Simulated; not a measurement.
**Molecular dynamics of Ba2Ag3Sn2Se8, charge -1**

Input file:

```yaml
accuracy: low
crystal:
  lattice:
    - [7.257708, 0.0, 0.0]
    - [0.0, 7.649388, 0.0]
    - [0.0, 0.0, 8.50425]
  atoms:
    - { symbol: Ba, position: [0.0, 0.0, 0.0] }
    - { symbol: Ag, position: [0.0, 0.5, 0.19269] }
    - { symbol: Sn, position: [0.0, 0.0, 0.5] }
    - { symbol: Se, position: [0.20515, 0.19588, 0.32798] }
    - { symbol: Se, position: [0.29485, 0.30412, 0.82798] }
    - { symbol: Se, position: [0.20515, 0.80412, 0.67202] }
    - { symbol: Se, position: [0.29485, 0.69588, 0.17202] }
    - { symbol: Ba, position: [0.5, 0.5, 0.5] }
    - { symbol: Ag, position: [0.5, 0.0, 0.69269] }
    - { symbol: Ag, position: [0.0, 0.5, 0.80731] }
    - { symbol: Sn, position: [0.5, 0.5, 0.0] }
    - { symbol: Se, position: [0.70515, 0.69588, 0.82798] }
    - { symbol: Se, position: [0.79485, 0.80412, 0.32798] }
    - { symbol: Se, position: [0.70515, 0.30412, 0.17202] }
    - { symbol: Se, position: [0.79485, 0.19588, 0.67202] }
total_charge: -1
basis:
  ecutwfc: 420.0
kpoints:
  mp_grid: { grid: [1, 1, 1] }
hamiltonian:
  xc: pbe
scf:
  occupations: { method: fermi_dirac, width: 0.05 }
  lower_state_search: "off"
md:
  timestep: 3
  n_steps: 120
  ensemble: nvt_nose_hoover
  temperature: 1500.0
  initial_velocities: maxwell_boltzmann
  seed: 402144
  nose_hoover: { tau: 50.0, chain_length: 3 }
```

Launched with:

```bash
$ dft run input.yaml --threads 1 --pin off --max-ram 3072MiB --backend cpu --events-out ev --progress --plain --runs-dir out
```

It starts from an unrelaxed structure (largest force component 0.87 eV/Å).

Output, in part (step lines):

```
md step     0: t =     0.00 fs  T =  1500.0 K  F+E_penalty+E_count = -90474.82040058 eV  E_kin = 2.714460 eV  conserved = -90472.10594060 eV  (10 SCF iters)
md step     1: t =     3.00 fs  T =  1488.0 K  F+E_penalty+E_count = -90474.79867037 eV  E_kin = 2.692793 eV  conserved = -90472.10589676 eV  (8 SCF iters)
md step     2: t =     6.00 fs  T =  1465.7 K  F+E_penalty+E_count = -90474.75794495 eV  E_kin = 2.652342 eV  conserved = -90472.10581136 eV  (8 SCF iters)
md step     3: t =     9.00 fs  T =  1433.9 K  F+E_penalty+E_count = -90474.69973758 eV  E_kin = 2.594900 eV  conserved = -90472.10568107 eV  (8 SCF iters)
md step     4: t =    12.00 fs  T =  1394.3 K  F+E_penalty+E_count = -90474.62631319 eV  E_kin = 2.523106 eV  conserved = -90472.10550360 eV  (8 SCF iters)
md step     5: t =    15.00 fs  T =  1348.6 K  F+E_penalty+E_count = -90474.54069774 eV  E_kin = 2.440420 eV  conserved = -90472.10527892 eV  (4 SCF iters)
md step     6: t =    18.00 fs  T =  1299.2 K  F+E_penalty+E_count = -90474.44663404 eV  E_kin = 2.351041 eV  conserved = -90472.10501420 eV  (3 SCF iters)
md step     7: t =    21.00 fs  T =  1248.7 K  F+E_penalty+E_count = -90474.34844591 eV  E_kin = 2.259738 eV  conserved = -90472.10472575 eV  (3 SCF iters)
[... lines left out ...]
md step   119: t =   357.00 fs  T =  1051.2 K  F+E_penalty+E_count = -90471.89662544 eV  E_kin = 1.902205 eV  conserved = -90472.10254977 eV  (3 SCF iters)
md step   120: t =   360.00 fs  T =  1114.4 K  F+E_penalty+E_count = -90472.00195187 eV  E_kin = 2.016726 eV  conserved = -90472.10277256 eV  (9 SCF iters)
```

The steps, from the saved trajectory:

```tsv
time (fs)	T (K)	potential energy less start (eV)	conserved less start (meV/atom)
0.0	1500	0.000	0.00
12.0	1394	0.194	0.03
24.0	1200	0.570	0.10
36.0	1073	0.872	0.14
48.0	1108	0.959	0.10
60.0	1246	0.979	0.04
72.0	1351	1.174	0.03
84.0	1299	1.655	0.08
96.0	1111	2.274	0.23
108.0	1074	2.530	0.25
120.0	1253	2.372	0.13
132.0	1410	2.253	0.16
144.0	1492	2.257	0.17
156.0	1480	2.416	0.16
168.0	1358	2.763	0.23
180.0	1280	3.042	0.32
192.0	1426	2.953	0.25
204.0	1678	2.716	0.17
216.0	1842	2.625	0.18
228.0	1830	2.779	0.14
240.0	1598	3.256	0.26
252.0	1415	3.619	0.44
264.0	1609	3.310	0.34
276.0	1989	2.653	0.15
288.0	2111	2.327	0.12
300.0	1835	2.496	0.17
312.0	1347	2.944	0.24
324.0	944	3.348	0.31
336.0	800	3.441	0.30
348.0	891	3.213	0.26
360.0	1114	2.818	0.21
```

All steps were run. The conserved energy stayed within 0.44 meV per atom of its start (net change 0.21 meV per atom), so the integration is sound. A run of 0.36 ps of so small a system gives no equilibrium averages. Limits of this set-up: coarse k mesh, low accuracy level, charged cell in a uniform background, uncorrected.

Mean squared displacements from the first frame to the last, about the centre of mass: Ba 0.21 Å², Ag 2.30 Å², Sn 0.07 Å², Se 0.48 Å².

Last frame:

```xyz
15
Lattice="7.2577 0.0000 0.0000 0.0000 7.6494 0.0000 0.0000 0.0000 8.5043" Properties=species:S:1:pos:R:3
Ba -0.206 -0.033 -0.317
Ag 1.781 2.788 2.661
Sn -0.179 -0.128 4.208
Se 1.914 0.293 2.693
Se 2.180 2.317 7.366
Se 1.151 5.936 5.950
Se 1.233 5.063 1.176
Ba 3.474 4.289 4.426
Ag 3.507 1.022 5.439
Ag 0.077 3.838 6.275
Sn 3.558 4.053 0.197
Se 5.000 5.268 6.983
Se 5.359 6.114 2.885
Se 4.988 2.802 1.737
Se 5.838 1.905 5.273
```

Time of the run: 13 min on 1 thread of Arm Neoverse N1, on a shared host, peak memory 0.65 GiB.
